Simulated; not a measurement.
**C₄H₁₂FInN₂: a spread of methods and bases**

Aim: run C₄H₁₂FInN₂ under a spread of inputs, and see what each costs and gives.

Computed with an electronic-structure code, Gaussian basis. Level: the settings change from run to run.

### Step 1. The molecule

The geometry comes from an earlier relaxation with PBE0-D4 in a triple-zeta def2 set; it is a stationary point, not always the lowest conformer. In takes a core potential in def2 sets; no spin-orbit term is included.

SMILES `C[N](C)[In]([F])[N](C)C`, 20 atoms, charge 0, spin multiplicity 1.

Atoms are counted from 1 here; the program's logs count them from 0.

Bond lengths: C1–N2 1.439 Å, C1–H9 1.102 Å, C1–H10 1.100 Å, C1–H11 1.093 Å, N2–C3 1.442 Å, N2–In4 1.995 Å, C3–H12 1.100 Å, C3–H13 1.101 Å, C3–H14 1.092 Å, In4–F5 1.965 Å, In4–N6 1.995 Å, N6–C7 1.439 Å, N6–C8 1.442 Å, C7–H15 1.093 Å, C7–H16 1.100 Å, C7–H17 1.102 Å, C8–H18 1.100 Å, C8–H19 1.092 Å and more. Angles: N2–C1–H9 112.8°, N2–C1–H10 110.5°, N2–C1–H11 111.5°, H9–C1–H10 107.0°, H9–C1–H11 107.6°, H10–C1–H11 107.2°, C1–N2–C3 113.3°, C1–N2–In4 123.7°, C3–N2–In4 120.2°, N2–C3–H12 110.5°, N2–C3–H13 112.5°, N2–C3–H14 110.9°, H12–C3–H13 107.2°, H12–C3–H14 107.8°, H13–C3–H14 107.9°, N2–In4–F5 111.0°, N2–In4–N6 137.0°, F5–In4–N6 111.0° and more.

### Step 2. B2GP-PLYP/STO-3G

Options: atoms shaken by 0.08 Å.

in.yaml reads:

```yaml
crystal:
  periodic: [false, false, false]
  atoms:
    - {symbol: C, position_ang: [2.101863, -1.334863, -0.494233]}
    - {symbol: N, position_ang: [1.326309, -0.467061, -1.288456]}
    - {symbol: C, position_ang: [2.028931, 0.115659, -2.476839]}
    - {symbol: In, position_ang: [-0.127681, 0.562869, -0.472514]}
    - {symbol: F, position_ang: [-0.763306, 1.890982, -1.762161]}
    - {symbol: N, position_ang: [-1.437545, 0.371365, 0.989899]}
    - {symbol: C, position_ang: [-1.211284, -0.553586, 2.152864]}
    - {symbol: C, position_ang: [-2.562913, 1.235856, 1.054368]}
    - {symbol: H, position_ang: [3.117311, -0.909551, -0.132202]}
    - {symbol: H, position_ang: [2.382603, -2.227197, -1.142135]}
    - {symbol: H, position_ang: [1.469377, -1.805009, 0.334670]}
    - {symbol: H, position_ang: [2.338860, -0.709872, -3.177169]}
    - {symbol: H, position_ang: [2.829877, 0.852531, -2.282201]}
    - {symbol: H, position_ang: [1.181384, 0.937658, -2.951748]}
    - {symbol: H, position_ang: [-0.471622, -1.447792, 1.965528]}
    - {symbol: H, position_ang: [-2.076892, -1.104944, 2.519398]}
    - {symbol: H, position_ang: [-0.902812, 0.057572, 2.976435]}
    - {symbol: H, position_ang: [-3.526409, 0.718097, 1.458659]}
    - {symbol: H, position_ang: [-2.777317, 1.794891, 0.328629]}
    - {symbol: H, position_ang: [-2.515268, 1.940886, 2.030965]}
basis:
  gaussian: {orbitals: STO-3G}
hamiltonian: {xc: {name: B2GP-PLYP}}
output: {forces: true}
```

Run with:

```
$ dft run in.yaml --threads 4 --pin off --events-out ev --progress --plain --max-ram 66560MiB --backend cpu
```

The program printed, cut to the lines that bear on the results:

```text
Functional definition: B2GP-PLYP
  name "B2GP-PLYP"
  cite "Karton, Tarnopolsky, Lamère, Schatz & Martin, J. Phys. Chem. A 112, 12868 (2008) doi:10.1021/jp801805p"
  cite "Becke, Phys. Rev. A 38, 3098 (1988) doi:10.1103/PhysRevA.38.3098"
  cite "Lee, Yang & Parr, Phys. Rev. B 37, 785 (1988) doi:10.1103/PhysRevB.37.785"
[...]
1041 factors; integrals over basis functions are off by at most 4.4e-5 eV
[...]
mean field -164561.76856845 eV, -6047.5334509175 hartree, gradient 5.4e-6 eV, S^2 0.000000; 0 other end points of the search recorded, 0 dependent functions left out
25 core orbitals not correlated: weight in the atoms' cores, before any rotation towards them, 1.000 or more for the frozen orbitals, at most 0.000 for the correlated occupied ones
reference -164561.76869258 eV, -6047.5334554793 hartree; 29, 29 occupied and 20, 20 virtual orbitals, 1041 factors
second order -12.43539447 eV of doubles, -0.00000000 eV of singles
[...]
Total energy: -164566.24543459 eV, -6047.6979727137 hartree
Atom 0 at     2.101863    -1.334863    -0.494233 Å, force     2.799153    -3.847137     0.914984 eV/Å
Atom 1 at     1.326309    -0.467061    -1.288456 Å, force    -2.966788     3.743560    -0.164863 eV/Å
Atom 2 at     2.028931     0.115659    -2.476839 Å, force    -3.926324     2.899731    -1.400888 eV/Å
Atom 3 at    -0.127681     0.562869    -0.472514 Å, force    -1.024008     0.187551    -0.497100 eV/Å
Atom 4 at    -0.763306     1.890982    -1.762161 Å, force     0.439499    -0.794589     0.814388 eV/Å
Atom 5 at    -1.437545     0.371365     0.989899 Å, force     3.654540    -2.313371    -3.060664 eV/Å
Atom 6 at    -1.211284    -0.553586     2.152864 Å, force     0.666920    -1.607514    -1.176793 eV/Å
Atom 7 at    -2.562913     1.235856     1.054368 Å, force    -1.862953    -3.998515    14.414127 eV/Å
Atom 8 at     3.117311    -0.909551    -0.132202 Å, force    -1.653022    -0.582514     0.087402 eV/Å
Atom 9 at     2.382603    -2.227197    -1.142135 Å, force     0.215169     0.537645     0.717979 eV/Å
Atom 10 at     1.469377    -1.805009     0.334670 Å, force     1.193386     1.032471    -0.639694 eV/Å
Atom 11 at     2.338860    -0.709872    -3.177169 Å, force    -0.088193     0.977661     0.149033 eV/Å
Atom 12 at     2.829877     0.852531    -2.282201 Å, force     0.866495    -0.738315     0.438537 eV/Å
Atom 13 at     1.181384     0.937658    -2.951748 Å, force     2.766271    -3.500618     0.825171 eV/Å
Atom 14 at    -0.471622    -1.447792     1.965528 Å, force    -0.954271     2.548722    -0.009776 eV/Å
Atom 15 at    -2.076892    -1.104944     2.519398 Å, force    -1.246716     0.133946    -0.208808 eV/Å
Atom 16 at    -0.902812     0.057572     2.976435 Å, force     0.981595     0.392963     1.549229 eV/Å
Atom 17 at    -3.526409     0.718097     1.458659 Å, force     1.344584     0.096988    -1.838756 eV/Å
Atom 18 at    -2.777317     1.794891     0.328629 Å, force    -1.811374     5.622144    -8.414523 eV/Å
Atom 19 at    -2.515268     1.940886     2.030965 Å, force     0.606033    -0.790809    -2.498986 eV/Å
Dipole moment:     0.198811    -0.113781     0.290165 e Å
```

Run time: 4.1 s. Hardware: 4 threads of AMD EPYC 7R13, shared host; peak memory 0.3 GiB.

Largest force 15.074 eV/Å, dipole 1.78 D.

### Step 3. SVWN5/def2-mTZVP

Set apart from the defaults: multiplicity 3, atoms shaken by 0.15 Å, the search for lower states set to full.

in.yaml reads:

```yaml
crystal:
  periodic: [false, false, false]
  atoms:
    - {symbol: C, position_ang: [2.235203, -1.239549, -0.363218]}
    - {symbol: N, position_ang: [1.324575, -0.241407, -1.144305]}
    - {symbol: C, position_ang: [1.818766, 0.048359, -2.315748]}
    - {symbol: In, position_ang: [-0.266838, 0.645562, -0.474011]}
    - {symbol: F, position_ang: [-1.004821, 1.788020, -1.695192]}
    - {symbol: N, position_ang: [-1.518924, 0.465377, 1.362045]}
    - {symbol: C, position_ang: [-1.269488, -0.743304, 2.274318]}
    - {symbol: C, position_ang: [-2.851973, 1.127413, 1.123310]}
    - {symbol: H, position_ang: [3.233102, -0.761840, -0.152900]}
    - {symbol: H, position_ang: [2.469937, -2.152813, -1.327981]}
    - {symbol: H, position_ang: [1.863123, -1.779865, 0.440089]}
    - {symbol: H, position_ang: [2.065483, -0.493493, -3.002840]}
    - {symbol: H, position_ang: [2.882051, 0.658743, -2.145128]}
    - {symbol: H, position_ang: [1.659111, 0.973831, -2.753059]}
    - {symbol: H, position_ang: [-0.353672, -1.230967, 1.635256]}
    - {symbol: H, position_ang: [-2.207391, -1.239750, 2.258414]}
    - {symbol: H, position_ang: [-1.017008, 0.067973, 2.932835]}
    - {symbol: H, position_ang: [-3.704926, 0.611669, 1.658194]}
    - {symbol: H, position_ang: [-3.115143, 1.653922, 0.335572]}
    - {symbol: H, position_ang: [-2.332137, 2.208971, 2.033760]}
basis:
  gaussian: {orbitals: def2-mTZVP}
magnetization: {spin_polarized: true, initial_magnetization: 2}
hamiltonian: {xc: {name: SVWN5}}
scf: {lower_state_search: full}
output: {forces: true}
```

Same command.

The program printed, cut to the lines that bear on the results:

```text
Functional definition: SVWN5
  name "SVWN5"
  cite "Dirac, Proc. Camb. Phil. Soc. 26, 376 (1930) doi:10.1017/S0305004100016108"
  cite "Slater, Phys. Rev. 81, 385 (1951) doi:10.1103/PhysRev.81.385"
  cite "Vosko, Wilk & Nusair, Can. J. Phys. 58, 1200 (1980) doi:10.1139/p80-159"
[...]
2047 factors; their error is unknown
[...]
mean field -15117.83771088 eV, -555.5702886365 hartree, gradient 2.7e-5 eV, S^2 2.004527; 11 other end points of the search recorded, 0 dependent functions left out
[...]
reference -15117.83777583 eV, -555.5702910231 hartree; 41, 39 occupied and 164, 166 virtual orbitals, 2047 factors
Total energy: -15117.83777583 eV, -555.5702910231 hartree
Atom 0 at     2.235203    -1.239549    -0.363218 Å, force     0.665899     0.292018    -6.589922 eV/Å
Atom 1 at     1.324575    -0.241407    -1.144305 Å, force     1.733491    -4.370820     4.540405 eV/Å
[...]
Atom 10 at     1.863123    -1.779865     0.440089 Å, force    -1.333782    -0.749298     1.859270 eV/Å
Atom 11 at     2.065483    -0.493493    -3.002840 Å, force     2.408280    -7.645753    -7.714012 eV/Å
Atom 12 at     2.882051     0.658743    -2.145128 Å, force    -0.243988    -1.599063     0.161950 eV/Å
Atom 13 at     1.659111     0.973831    -2.753059 Å, force    -2.771428     2.328566    -1.213258 eV/Å
Atom 14 at    -0.353672    -1.230967     1.635256 Å, force    -1.618354     0.522603     1.787184 eV/Å
Atom 15 at    -2.207391    -1.239750     2.258414 Å, force    -0.869981    -1.096899     0.912449 eV/Å
Atom 16 at    -1.017008     0.067973     2.932835 Å, force     0.719085    -0.861873     2.736079 eV/Å
Atom 17 at    -3.704926     0.611669     1.658194 Å, force     0.627327     0.546069    -0.379248 eV/Å
Atom 18 at    -3.115143     1.653922     0.335572 Å, force    -0.537160     2.380272    -4.678490 eV/Å
Atom 19 at    -2.332137     2.208971     2.033760 Å, force    -1.999274    -2.038325    -1.933161 eV/Å
Dipole moment:    -0.139470    -0.372499     0.621256 e Å
```

Run time: 16 s. Hardware: 4 threads of AMD EPYC 7R13, shared host; peak memory 0.82 GiB.

Largest force 11.125 eV/Å, dipole 3.54 D, ⟨S²⟩ 2.005.

### Step 4. SPW92/STO-3G

Set apart from the defaults: finite nuclei.

in.yaml reads:

```yaml
crystal:
  periodic: [false, false, false]
  atoms:
    - {symbol: C, position_ang: [2.125270, -1.317129, -0.515625]}
    - {symbol: N, position_ang: [1.321867, -0.382101, -1.258448]}
    - {symbol: C, position_ang: [1.991042, 0.148705, -2.420484]}
    - {symbol: In, position_ang: [-0.270019, 0.554127, -0.503734]}
    - {symbol: F, position_ang: [-0.925491, 1.935486, -1.737665]}
    - {symbol: N, position_ang: [-1.549521, 0.274140, 1.001197]}
    - {symbol: C, position_ang: [-1.266235, -0.548125, 2.147997]}
    - {symbol: C, position_ang: [-2.626120, 1.208352, 1.220166]}
    - {symbol: H, position_ang: [3.056716, -0.870248, -0.132727]}
    - {symbol: H, position_ang: [2.414763, -2.166906, -1.151303]}
    - {symbol: H, position_ang: [1.578178, -1.724503, 0.338097]}
    - {symbol: H, position_ang: [2.243766, -0.660073, -3.121656]}
    - {symbol: H, position_ang: [2.930797, 0.663655, -2.166290]}
    - {symbol: H, position_ang: [1.351425, 0.859111, -2.947499]}
    - {symbol: H, position_ang: [-0.469730, -1.266196, 1.938160]}
    - {symbol: H, position_ang: [-2.156361, -1.125958, 2.437346]}
    - {symbol: H, position_ang: [-0.963162, 0.038377, 3.030039]}
    - {symbol: H, position_ang: [-3.559041, 0.673039, 1.449607]}
    - {symbol: H, position_ang: [-2.800850, 1.816412, 0.330671]}
    - {symbol: H, position_ang: [-2.427293, 1.889837, 2.062151]}
basis:
  gaussian: {orbitals: STO-3G, nuclear_model: gaussian}
hamiltonian: {xc: {name: SPW92}}
output: {forces: true}
```

Launched as before.

The program printed, cut to the lines that bear on the results:

```text
Functional definition: SPW92
  name "SPW92"
  cite "Dirac, Proc. Camb. Phil. Soc. 26, 376 (1930) doi:10.1017/S0305004100016108"
  cite "Slater, Phys. Rev. 81, 385 (1951) doi:10.1103/PhysRev.81.385"
  cite "Perdew & Wang, Phys. Rev. B 45, 13244 (1992) doi:10.1103/PhysRevB.45.13244"
[...]
1038 factors; integrals over basis functions are off by at most 5.4e-5 eV
[...]
mean field -164366.56485584 eV, -6040.3598467931 hartree, gradient 9.1e-6 eV, S^2 0.000000; 0 other end points of the search recorded, 0 dependent functions left out
[...]
reference -164366.56488737 eV, -6040.3598479516 hartree; 54, 54 occupied and 20, 20 virtual orbitals, 1038 factors
Total energy: -164366.56488737 eV, -6040.3598479516 hartree
Atom 0 at     2.125270    -1.317129    -0.515625 Å, force     0.537394    -0.557923     0.161542 eV/Å
[...]
Atom 10 at     1.578178    -1.724503     0.338097 Å, force    -0.305268    -0.107683     0.371392 eV/Å
Atom 11 at     2.243766    -0.660073    -3.121656 Å, force     0.221319    -0.325914    -0.385428 eV/Å
Atom 12 at     2.930797     0.663655    -2.166290 Å, force     0.481922     0.240725     0.030142 eV/Å
Atom 13 at     1.351425     0.859111    -2.947499 Å, force    -0.378832     0.368653    -0.215955 eV/Å
Atom 14 at    -0.469730    -1.266196     1.938160 Å, force     0.379692    -0.265444    -0.169070 eV/Å
Atom 15 at    -2.156361    -1.125958     2.437346 Å, force    -0.421907    -0.262750     0.261736 eV/Å
Atom 16 at    -0.963162     0.038377     3.030039 Å, force     0.119031     0.235227     0.474199 eV/Å
Atom 17 at    -3.559041     0.673039     1.449607 Å, force    -0.497323    -0.161690     0.178967 eV/Å
Atom 18 at    -2.800850     1.816412     0.330671 Å, force    -0.027520     0.291134    -0.491845 eV/Å
Atom 19 at    -2.427293     1.889837     2.062151 Å, force     0.001947     0.350276     0.411153 eV/Å
Dipole moment:     0.123529    -0.079687     0.180044 e Å
```

Run time: 1.4 s. Hardware: 4 threads of AMD EPYC 7R13, shared host.

Largest force 5.308 eV/Å, dipole 1.12 D.

### Step 5. B3LYP5/def2-SVP

This run has high accuracy.

Changes to in.yaml since step 4:

```diff
@@ -24,4 +24,5 @@
 basis:
-  gaussian: {orbitals: STO-3G, nuclear_model: gaussian}
-hamiltonian: {xc: {name: SPW92}}
+  gaussian: {orbitals: def2-SVP}
+hamiltonian: {xc: {name: B3LYP5}}
+accuracy: high
 output: {forces: true}
```

Same command.

The program printed, cut to the lines that bear on the results:

```text
Functional definition: B3LYP5
  name "B3LYP5"
  cite "Stephens, Devlin, Chabalowski & Frisch, J. Phys. Chem. 98, 11623 (1994) doi:10.1021/j100096a001"
  cite "Becke, Phys. Rev. A 38, 3098 (1988) doi:10.1103/PhysRevA.38.3098"
  cite "Lee, Yang & Parr, Phys. Rev. B 37, 785 (1988) doi:10.1103/PhysRevB.37.785"
  cite "Vosko, Wilk & Nusair, Can. J. Phys. 58, 1200 (1980) doi:10.1139/p80-159"
[...]
4746 factors; integrals over basis functions are off by at most 3.8e-8 eV
[...]
mean field -15200.73360377 eV, -558.6166565113 hartree, gradient 2.6e-8 eV, S^2 0.000000; 0 other end points of the search recorded, 0 dependent functions left out
[...]
reference -15200.73366369 eV, -558.6166587131 hartree; 40, 40 occupied and 144, 144 virtual orbitals, 4746 factors
Total energy: -15200.73366369 eV, -558.6166587131 hartree
[...]
Atom 10 at     1.578178    -1.724503     0.338097 Å, force    -0.135359    -0.141953     0.261655 eV/Å
Atom 11 at     2.243766    -0.660073    -3.121656 Å, force     0.100144    -0.207813    -0.236849 eV/Å
Atom 12 at     2.930797     0.663655    -2.166290 Å, force     0.298125     0.158324     0.033304 eV/Å
Atom 13 at     1.351425     0.859111    -2.947499 Å, force    -0.176493     0.219996    -0.159617 eV/Å
Atom 14 at    -0.469730    -1.266196     1.938160 Å, force     0.233629    -0.227548    -0.030077 eV/Å
Atom 15 at    -2.156361    -1.125958     2.437346 Å, force    -0.239124    -0.190107     0.132549 eV/Å
Atom 16 at    -0.963162     0.038377     3.030039 Å, force     0.087036     0.139653     0.300129 eV/Å
Atom 17 at    -3.559041     0.673039     1.449607 Å, force    -0.301087    -0.116255     0.077687 eV/Å
Atom 18 at    -2.800850     1.816412     0.330671 Å, force    -0.055206     0.193887    -0.255228 eV/Å
Atom 19 at    -2.427293     1.889837     2.062151 Å, force     0.017683     0.222318     0.256465 eV/Å
Dipole moment:     0.273988    -0.380567     0.458553 e Å
```

Run time: 15 s. Hardware: 4 threads of AMD EPYC 7R13, shared host; peak memory 1.4 GiB.

Largest force 0.434 eV/Å, dipole 3.15 D.

### Step 6. B2PLYP/STO-3G

Set apart from the defaults: relativity set to scalar.

Changes to in.yaml since step 5:

```diff
@@ -24,5 +24,4 @@
 basis:
-  gaussian: {orbitals: def2-SVP}
-hamiltonian: {xc: {name: B3LYP5}}
-accuracy: high
+  gaussian: {orbitals: STO-3G}
+hamiltonian: {xc: {name: B2PLYP}, pseudopotentials: {relativity: scalar}}
 output: {forces: true}
```

Launched as before.

The program printed, cut to the lines that bear on the results:

```text
Functional definition: B2PLYP
  name "B2PLYP"
  cite "Grimme, J. Chem. Phys. 124, 034108 (2006) doi:10.1063/1.2148954"
  cite "Becke, Phys. Rev. A 38, 3098 (1988) doi:10.1103/PhysRevA.38.3098"
  cite "Lee, Yang & Parr, Phys. Rev. B 37, 785 (1988) doi:10.1103/PhysRevB.37.785"
[...]
1038 factors; integrals over basis functions are off by at most 5.4e-5 eV
[...]
mean field -167194.27330282 eV, -6144.2762155298 hartree, gradient 4.3e-6 eV, S^2 0.000000; 0 other end points of the search recorded, 0 dependent functions left out
25 core orbitals not correlated: weight in the atoms' cores, before any rotation towards them, 1.000 or more for the frozen orbitals, at most 0.000 for the correlated occupied ones
reference -167194.27346845 eV, -6144.2762216165 hartree; 29, 29 occupied and 20, 20 virtual orbitals, 1038 factors
second order -12.81987494 eV of doubles, -0.00000000 eV of singles
[...]
Atom 10 at     1.578178    -1.724503     0.338097 Å, force    -0.234546    -0.122297     0.339301 eV/Å
Atom 11 at     2.243766    -0.660073    -3.121656 Å, force     0.219321    -0.221440    -0.377580 eV/Å
Atom 12 at     2.930797     0.663655    -2.166290 Å, force     0.418053     0.231884    -0.041153 eV/Å
Atom 13 at     1.351425     0.859111    -2.947499 Å, force    -0.286410     0.325780    -0.232137 eV/Å
Atom 14 at    -0.469730    -1.266196     1.938160 Å, force     0.331768    -0.252852    -0.107580 eV/Å
Atom 15 at    -2.156361    -1.125958     2.437346 Å, force    -0.308726    -0.260751     0.293791 eV/Å
Atom 16 at    -0.963162     0.038377     3.030039 Å, force     0.122728     0.140650     0.440194 eV/Å
Atom 17 at    -3.559041     0.673039     1.449607 Å, force    -0.460621    -0.066031     0.156945 eV/Å
Atom 18 at    -2.800850     1.816412     0.330671 Å, force    -0.072612     0.279624    -0.399832 eV/Å
Atom 19 at    -2.427293     1.889837     2.062151 Å, force    -0.055091     0.340346     0.334516 eV/Å
Dipole moment:     0.151666    -0.094077     0.220045 e Å
```

It took 4 s on 4 threads of AMD EPYC 7R13, shared host; peak memory 0.3 GiB.

Largest force 5.172 eV/Å, dipole 1.36 D.

### Step 7. revPBE0/x2c-TZVPPall

This run has D3(BJ) dispersion.

Changes to in.yaml since step 6:

```diff
@@ -24,4 +24,4 @@
 basis:
-  gaussian: {orbitals: STO-3G}
-hamiltonian: {xc: {name: B2PLYP}, pseudopotentials: {relativity: scalar}}
+  gaussian: {orbitals: x2c-TZVPPall}
+hamiltonian: {xc: {name: revPBE0}, dispersion: d3bj}
 output: {forces: true}
```

Run with:

```
$ dft run in.yaml --threads 4 --pin off --events-out ev --progress --plain --max-ram 66560MiB --backend cuda --devices 0, --max-vram 37GiB
```

The program printed, cut to the lines that bear on the results:

```text
Functional definition: revPBE0
  name "revPBE0"
  cite "Zhang & Yang, Phys. Rev. Lett. 80, 890 (1998) doi:10.1103/PhysRevLett.80.890"
  cite "Adamo & Barone, J. Chem. Phys. 110, 6158 (1999) doi:10.1063/1.478522"
  cite "Perdew, Burke & Ernzerhof, Phys. Rev. Lett. 77, 3865 (1996) doi:10.1103/PhysRevLett.77.3865"
[...]
2576 factors; their error is unknown
[...]
mean field -170073.58831935 eV, -6250.0890907174 hartree, gradient 1.4e-5 eV, S^2 0.000000; 0 other end points of the search recorded, 0 dependent functions left out
[...]
reference -170073.58837886 eV, -6250.0890929043 hartree; 54, 54 occupied and 391, 391 virtual orbitals, 2576 factors
Total energy: -170074.54965344 eV, -6250.1244190935 hartree
Relativity: scalar
Atom 0 at     2.125270    -1.317129    -0.515625 Å, force     0.083094    -0.097478     0.067489 eV/Å
[...]
Atom 10 at     1.578178    -1.724503     0.338097 Å, force     0.006592     0.012029    -0.016845 eV/Å
Atom 11 at     2.243766    -0.660073    -3.121656 Å, force    -0.005416     0.011495     0.013441 eV/Å
Atom 12 at     2.930797     0.663655    -2.166290 Å, force    -0.016571    -0.007949    -0.002818 eV/Å
Atom 13 at     1.351425     0.859111    -2.947499 Å, force     0.014827    -0.016200     0.012371 eV/Å
Atom 14 at    -0.469730    -1.266196     1.938160 Å, force    -0.013352     0.016561    -0.000565 eV/Å
Atom 15 at    -2.156361    -1.125958     2.437346 Å, force     0.013177     0.008793    -0.003950 eV/Å
Atom 16 at    -0.963162     0.038377     3.030039 Å, force    -0.003503    -0.008018    -0.014201 eV/Å
Atom 17 at    -3.559041     0.673039     1.449607 Å, force     0.015711     0.005685    -0.003929 eV/Å
Atom 18 at    -2.800850     1.816412     0.330671 Å, force     0.004039    -0.013308     0.019680 eV/Å
Atom 19 at    -2.427293     1.889837     2.062151 Å, force    -0.001066    -0.010932    -0.014216 eV/Å
Dipole moment:     0.277618    -0.385005     0.464465 e Å
```

It took 4 s on 1 × H100 (card shared with other runs) with 4 threads of AMD EPYC 7R13, shared host; peak host memory 1.1 GiB.

Largest force 0.176 eV/Å, dipole 3.19 D.

(Continued in part 2 of 2.)
